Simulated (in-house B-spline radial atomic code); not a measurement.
# Am⁷⁷⁺: excited configurations

Aim: the energies of several excited configurations of Am⁷⁷⁺ above a reference configuration, each from its own self-consistent run.

Method: Dirac-Hartree-Fock, average of configuration, Fermi nucleus, basis-set limit. Code: in-house B-spline radial atomic code version 1.

## Step 1: The system

```
element       : americium (Z = 95)
charge        : +77
electrons     : 18
configuration : [Ne] 3s2 3p6
Hamiltonian   : Dirac-Coulomb
nucleus       : Fermi, rms radius 5.905 fm
```

The outer shells:

[Ne] 3s2 3p6
```
[Ne] core
3s [↑↓]
3p [↑↓][↑↓][↑↓]
```

The run's settings:

```ini
Z = 95
electrons = 18.0
configuration = [Ne] 3s2 3p6
hamiltonian = dirac
method = hf
spin_polarised = False
nucleus = fermi
rms_radius = 5.9048
mass_number = 243
atomic_mass = 243.061379889
speed_of_light = 137.035999084
```

From the earlier run of the reference: total energy -23062.057459 hartree. Levels, eight at most:

```
orbital  occupation  energy (eV)  <r> (bohr)
  1s1/2           2    -132791.7     0.01301
  2s1/2           2     -30667.8     0.05332
  2p1/2           2     -29870.7     0.04300
  2p3/2           4     -25298.6     0.05330
  3s1/2           2     -12047.2      0.1327
  3p1/2           2     -11722.8      0.1237
  3p3/2           4     -10506.0      0.1395
```

## Step 2: Configuration [Ne] 3s1 3p6 5g1

The settings differ from step 1 so:

```diff
@@ -2,3 +2,3 @@
 electrons = 18.0
-configuration = [Ne] 3s2 3p6
+configuration = [Ne] 3s1 3p6 5g1
 hamiltonian = dirac
```

From the run's result record (rounded, not every field):

```text
{
  "status": "converged",
  "iterations": 7,
  "energy [hartree]": {"total": -22741.8617328, "kinetic": 29710.4367681, "nuclear": -54218.2069115, "coulomb": 1998.92166069, "exact_exchange": -233.013250091},
  "breit [hartree]": {"gaunt": 38.65326, "retardation": -3.593329, "frequency_dependence": -1.133618},
  "qed [hartree]": {"self_energy": 37.94793, "uehling": -9.982969, "wichmann_kroll": 0.5517257},
  "total_with_corrections [hartree]": -22679.38455,
  "orbitals [hartree, bohr; first row names the columns]": [
    ["name", "occ", "eps", "<r>"],
    ["1s1/2", 2.0, -4886.8108, 0.013012],
    ["2s1/2", 2.0, -1132.0275, 0.053326],
    ["2p1/2", 2.0, -1103.3325, 0.042961],
    ["2p3/2", 4.0, -934.97407, 0.053249],
    ["3s1/2", 1.0, -446.3, 0.13223],
    ["3p1/2", 2.0, -433.88521, 0.12325],
    ["3p3/2", 4.0, -388.78938, 0.13899],
    ["5g7/2", 0.44444, -122.71166, 0.347],
    ["5g9/2", 0.55556, -122.30797, 0.34896]
  ],
  "sum_r [bohr^k]": {"-1": 570.907, "1": 1.714354, "2": 0.3035392},
  "energy_minus_base [hartree]": 320.195726,
  "energy_minus_base_with_corrections [hartree]": 319.107996
}
```

It took 0.36 s on 1 thread, shared host.

energy_minus_base is the energy less that of the reference run.

## Step 3: [Ne] 3s1 3p6 5p1

The settings differ from step 2 so:

```diff
@@ -2,3 +2,3 @@
 electrons = 18.0
-configuration = [Ne] 3s1 3p6 5g1
+configuration = [Ne] 3s1 3p6 5p1
 hamiltonian = dirac
```

From the record:

```text
{
  "status": "converged",
  "iterations": 7,
  "energy [hartree]": {"total": -22753.899787, "kinetic": 29736.3629083, "nuclear": -54254.5737562, "coulomb": 1997.75468807, "exact_exchange": -233.443627168},
  "breit [hartree]": {"gaunt": 38.80232, "retardation": -3.61969, "frequency_dependence": -1.140109},
  "qed [hartree]": {"self_energy": 37.9667, "uehling": -9.984676, "wichmann_kroll": 0.5518557},
  "total_with_corrections [hartree]": -22691.2892993,
  "orbitals [hartree, bohr; first row names the columns]": [
    ["name", "occ", "eps", "<r>"],
    ["1s1/2", 2.0, -4886.5199, 0.013013],
    ["2s1/2", 2.0, -1132.0343, 0.053333],
    ["2p1/2", 2.0, -1103.2877, 0.042967],
    ["2p3/2", 4.0, -934.99071, 0.053258],
    ["3s1/2", 1.0, -446.60638, 0.13226],
    ["3p1/2", 2.0, -434.17531, 0.12328],
    ["3p3/2", 4.0, -389.11475, 0.13902],
    ["5p1/2", 0.33333, -140.19592, 0.40387],
    ["5p3/2", 0.66667, -131.69123, 0.43096]
  ],
  "sum_r [bohr^k]": {"-1": 571.2899, "1": 1.788511, "2": 0.3723096},
  "energy_minus_base [hartree]": 308.157672,
  "energy_minus_base_with_corrections [hartree]": 307.203246
}
```

Run time: 0.29 s. Hardware: 1 thread, shared host.

Radial density 4πr²n(r) and radial functions P(r) = rR(r):

```csv
r (bohr),4πr²n,3s1/2,5p3/2
0.00115,31.69,0.7119,0.0086
0.00168,49.72,0.8772,0.0171
0.00245,74.22,1.0438,0.0335
0.00358,103.8,1.1782,0.0644
0.00522,131.7,1.2151,0.1204
0.00762,147.3,1.0575,0.2167
0.0111,142.8,0.5951,0.3663
0.0162,129.8,-0.2295,0.5650
0.0237,139.3,-1.2487,0.7456
0.0345,165.7,-1.8618,0.7253
0.0504,140.6,-1.2255,0.2557
0.0735,75.20,0.8685,-0.6133
0.107,67.32,2.8649,-0.9762
0.156,50.98,2.7161,0.2239
0.228,11.04,1.0680,1.2962
0.333,0.9673,0.1431,-0.6269
0.486,3.416,0.0043,-1.8834
0.709,0.2628,0.0000,-0.5587
1.03,0.0004908,0.0000,-0.0252
1.51,3.417e-09,0.0000,-0.0001
```

On the record's full grid the radial density has clear maxima near r = 0.0092, 0.035, 0.11, 0.49 bohr.

X-ray form factor of the spherical density:

```
sinθ/λ (1/Å)  f (electrons)
           0         18.000
         0.1         17.973
         0.2         17.892
         0.3         17.761
         0.4         17.585
         0.6         17.124
         0.8         16.571
           1         15.977
         1.4         14.796
         1.8         13.644
         2.5         11.544
           4          7.891
           6          5.668
```

## Step 4: Configuration [Ne] 3s1 3p6 4d1

The settings differ from step 3 so:

```diff
@@ -2,3 +2,3 @@
 electrons = 18.0
-configuration = [Ne] 3s1 3p6 5p1
+configuration = [Ne] 3s1 3p6 4d1
 hamiltonian = dirac
```

From the record:

```text
{
  "status": "converged",
  "iterations": 7,
  "energy [hartree]": {"total": -22821.0557288, "kinetic": 29795.0758299, "nuclear": -54409.1543988, "coulomb": 2026.79182033, "exact_exchange": -233.768980263},
  "breit [hartree]": {"gaunt": 38.8028, "retardation": -3.627224, "frequency_dependence": -1.134054},
  "qed [hartree]": {"self_energy": 37.94816, "uehling": -9.981754, "wichmann_kroll": 0.5516583},
  "total_with_corrections [hartree]": -22758.4621232,
  "orbitals [hartree, bohr; first row names the columns]": [
    ["name", "occ", "eps", "<r>"],
    ["1s1/2", 2.0, -4884.779, 0.013012],
    ["2s1/2", 2.0, -1130.1948, 0.053337],
    ["2p1/2", 2.0, -1101.4367, 0.042971],
    ["2p3/2", 4.0, -933.15135, 0.053266],
    ["3s1/2", 1.0, -445.10415, 0.13235],
    ["3p1/2", 2.0, -432.62654, 0.12338],
    ["3p3/2", 4.0, -387.64052, 0.13916],
    ["4d3/2", 0.4, -203.91503, 0.24746],
    ["4d5/2", 0.6, -200.20225, 0.25311]
  ],
  "sum_r [bohr^k]": {"-1": 572.917, "1": 1.618314, "2": 0.2437524},
  "energy_minus_base [hartree]": 241.00173,
  "energy_minus_base_with_corrections [hartree]": 240.030423
}
```

Wall time 0.34 s (1 thread, shared host).

## Step 5: Configuration [Ne] 3s2 3p5 4d1

The settings differ from step 4 so:

```diff
@@ -2,3 +2,3 @@
 electrons = 18.0
-configuration = [Ne] 3s1 3p6 4d1
+configuration = [Ne] 3s2 3p5 4d1
 hamiltonian = dirac
```

From the record:

```text
{
  "status": "converged",
  "iterations": 7,
  "energy [hartree]": {"total": -22862.7757577, "kinetic": 29929.3665226, "nuclear": -54583.1596168, "coulomb": 2026.99376638, "exact_exchange": -235.976429837},
  "breit [hartree]": {"gaunt": 38.66363, "retardation": -3.585661, "frequency_dependence": -1.088726},
  "qed [hartree]": {"self_energy": 38.50805, "uehling": -10.14743, "wichmann_kroll": 0.5600414},
  "total_with_corrections [hartree]": -22799.8311803,
  "orbitals [hartree, bohr; first row names the columns]": [
    ["name", "occ", "eps", "<r>"],
    ["1s1/2", 2.0, -4884.8938, 0.013012],
    ["2s1/2", 2.0, -1130.5038, 0.053294],
    ["2p1/2", 2.0, -1101.396, 0.043002],
    ["2p3/2", 4.0, -933.12373, 0.053312],
    ["3s1/2", 2.0, -444.35323, 0.13242],
    ["3p1/2", 1.6667, -432.99259, 0.12336],
    ["3p3/2", 3.3333, -388.09324, 0.13906],
    ["4d3/2", 0.4, -203.90125, 0.24747],
    ["4d5/2", 0.6, -200.18495, 0.25314]
  ],
  "sum_r [bohr^k]": {"-1": 574.7521, "1": 1.616714, "2": 0.2429727},
  "energy_minus_base [hartree]": 199.281702,
  "energy_minus_base_with_corrections [hartree]": 198.661365
}
```

It took 0.36 s on 1 thread, shared host.

## Step 6: Configuration [Ne] 3s1 3p6 7d1

The settings differ from step 5 so:

```diff
@@ -2,3 +2,3 @@
 electrons = 18.0
-configuration = [Ne] 3s2 3p5 4d1
+configuration = [Ne] 3s1 3p6 7d1
 hamiltonian = dirac
```

From the record:

```text
{
  "status": "converged",
  "iterations": 7,
  "energy [hartree]": {"total": -22683.7471041, "kinetic": 29653.0571017, "nuclear": -54076.166026, "coulomb": 1972.42522161, "exact_exchange": -233.063401479},
  "breit [hartree]": {"gaunt": 38.67675, "retardation": -3.59895, "frequency_dependence": -1.133752},
  "qed [hartree]": {"self_energy": 37.94859, "uehling": -9.982821, "wichmann_kroll": 0.5517177},
  "total_with_corrections [hartree]": -22621.251566,
  "orbitals [hartree, bohr; first row names the columns]": [
    ["name", "occ", "eps", "<r>"],
    ["1s1/2", 2.0, -4888.304, 0.013012],
    ["2s1/2", 2.0, -1133.5621, 0.053328],
    ["2p1/2", 2.0, -1104.8546, 0.042963],
    ["2p3/2", 4.0, -936.50971, 0.053252],
    ["3s1/2", 1.0, -447.91786, 0.13223],
    ["3p1/2", 2.0, -435.49642, 0.12325],
    ["3p3/2", 4.0, -390.40542, 0.13898],
    ["7d3/2", 0.4, -64.777053, 0.86343],
    ["7d5/2", 0.6, -64.10321, 0.87306]
  ],
  "sum_r [bohr^k]": {"-1": 569.4119, "1": 2.235491, "2": 1.021504},
  "energy_minus_base [hartree]": 378.310355,
  "energy_minus_base_with_corrections [hartree]": 377.24098
}
```

Wall time 0.38 s (1 thread, shared host).

## Step 7: The excitation energies

| net move | configuration | energy above the reference (eV) | with Breit, QED, recoil (eV) | largest <r> (bohr) |
| --- | --- | --- | --- | --- |
| 3p → 4d | [Ne] 3s2 3p5 4d1 | 5422.73 | 5405.85 | 0.253 |
| 3s → 4d | [Ne] 3s1 3p6 4d1 | 6557.99 | 6531.56 | 0.253 |
| 3s → 5p | [Ne] 3s1 3p6 5p1 | 8385.40 | 8359.43 | 0.431 |
| 3s → 5g | [Ne] 3s1 3p6 5g1 | 8712.97 | 8683.37 | 0.349 |
| 3s → 7d | [Ne] 3s1 3p6 7d1 | 10294.3 | 10265.3 | 0.873 |

Quantum defects of the promoted electron, δ = n − ζ/√(−2ε) with ζ = 78 and ε its orbital energy in hartree:

| promotion | δ |
| --- | --- |
| 3p → 4d | 0.116 |
| 3s → 4d | 0.116 |
| 3s → 5p | 0.245 |
| 3s → 5g | 0.017 |
| 3s → 7d | 0.126 |

What this shows: The lowest of them is 3p → 4d at 5422.73 eV and the highest 3s → 7d at 10294.3 eV. Of those tabulated, the defect is largest for 5p (0.24) and least for 5g (0.02). These are averages over configurations, without correlation, not spectroscopic levels.
